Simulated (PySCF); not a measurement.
**C₇H₅FO₂: NMR shifts**

What NMR shifts should C₇H₅FO₂ (`O=C(O)c1ccc(F)cc1`) show?

Computed with PySCF 2.14.0, with density-fitted response routines of our own, on a single molecule in the gas phase. Atoms count from 0, in the outputs and in this text.

## 1. The starting structure

15 atoms, charge 0, multiplicity 1; geometry from: GFN2-xTB.

Bonds of the start (Å): O0–C1 1.21, C1–O2 1.34, C1–C3 1.48, C3–C4 1.39, C4–C5 1.38, C5–C6 1.39, C6–F7 1.35, C6–C8 1.39, C8–C9 1.38, C9–C3 1.39, O2–H10 0.97, C4–H11 1.08, C5–H12 1.08, C8–H13 1.08, C9–H14 1.08.

## 2. Nuclear shieldings: PBE0/pcSseg-1

Job settings and geometry (Å):

```
{"job": {"kind": "nmr", "xc": "PBE0", "basis": "pcSseg-1"}, "charge": 0, "multiplicity": 1}
O      2.544075    -1.538517    -0.142934
C      2.052969    -0.442610    -0.247631
O      2.802177     0.661568    -0.390124
C      0.597896    -0.169942    -0.234254
C     -0.274887    -1.247381    -0.088491
C     -1.639307    -1.040904    -0.069959
C     -2.114338     0.253748    -0.200792
F     -3.442846     0.464131    -0.185245
C     -1.267994     1.340262    -0.347245
C      0.095928     1.123303    -0.362876
H      3.741552     0.419540    -0.391188
H      0.138387    -2.239319     0.009684
H     -2.333568    -1.858075     0.043125
H     -1.682291     2.331139    -0.445664
H      0.777835     1.951046    -0.473974
```

With the program's defaults for keys left out, this is: GIAO PBE0/pcSseg-1 NMR shielding, non-relativistic, gas phase.

Predict these results of the whole session: ¹³C shifts against TMS (PBE0/pcSseg-1, means over atoms taken as alike); ¹H shifts against TMS (PBE0/pcSseg-1, means over atoms taken as alike); ¹⁷O shifts against H2O (PBE0/pcSseg-1); ¹⁹F shifts against CFCl3 (PBE0/pcSseg-1).

**Answer**, as computed:

| quantity | value |
| --- | --- |
| ¹³C shifts against TMS (PBE0/pcSseg-1, means over atoms taken as alike) | 176.7, 169.9, 140.2, 128.8, 121.1 ppm |
| ¹H shifts against TMS (PBE0/pcSseg-1, means over atoms taken as alike) | 8.60, 7.44, 6.34 ppm |
| ¹⁷O shifts against H2O (PBE0/pcSseg-1) | 412.4, 198.3 ppm |
| ¹⁹F shifts against CFCl3 (PBE0/pcSseg-1) | -104.8 ppm |
| measured, and computed on the same scale | F7 δ -104.6, -104.8 ppm |

In words: At PBE0/pcSseg-1: Shielding is most anisotropic at O0 (span 585 ppm, paramagnetic term -479 ppm). The one measured ¹⁹F shift is missed by -0.2 ppm (computed less measured, unscaled). Vibration, temperature and solvent are missing from the calculation, and it holds one conformer, so part of the miss against the measured shifts is not the functional's. NICS(1)zz of -27 ppm above the planar ring from C3 marks a diatropic (aromatic) ring current.

**Sources of the measured values.**

G. Saielli, R. Bini, A. Bagno, Computational 19F NMR. 2. Organic compounds, RSC Adv. 2014, ESI (exp. from Berger-Braun-Kalinowski 1994 and Everett 1995) reports: ¹⁹F shift of F7 against CFCl3 (phase not stated) -104.6 ppm.

Cost: the PBE0/pcSseg-1 NMR shielding run behind this (15 atoms in its input) needed 31 s of wall time on one thread (processor not recorded).
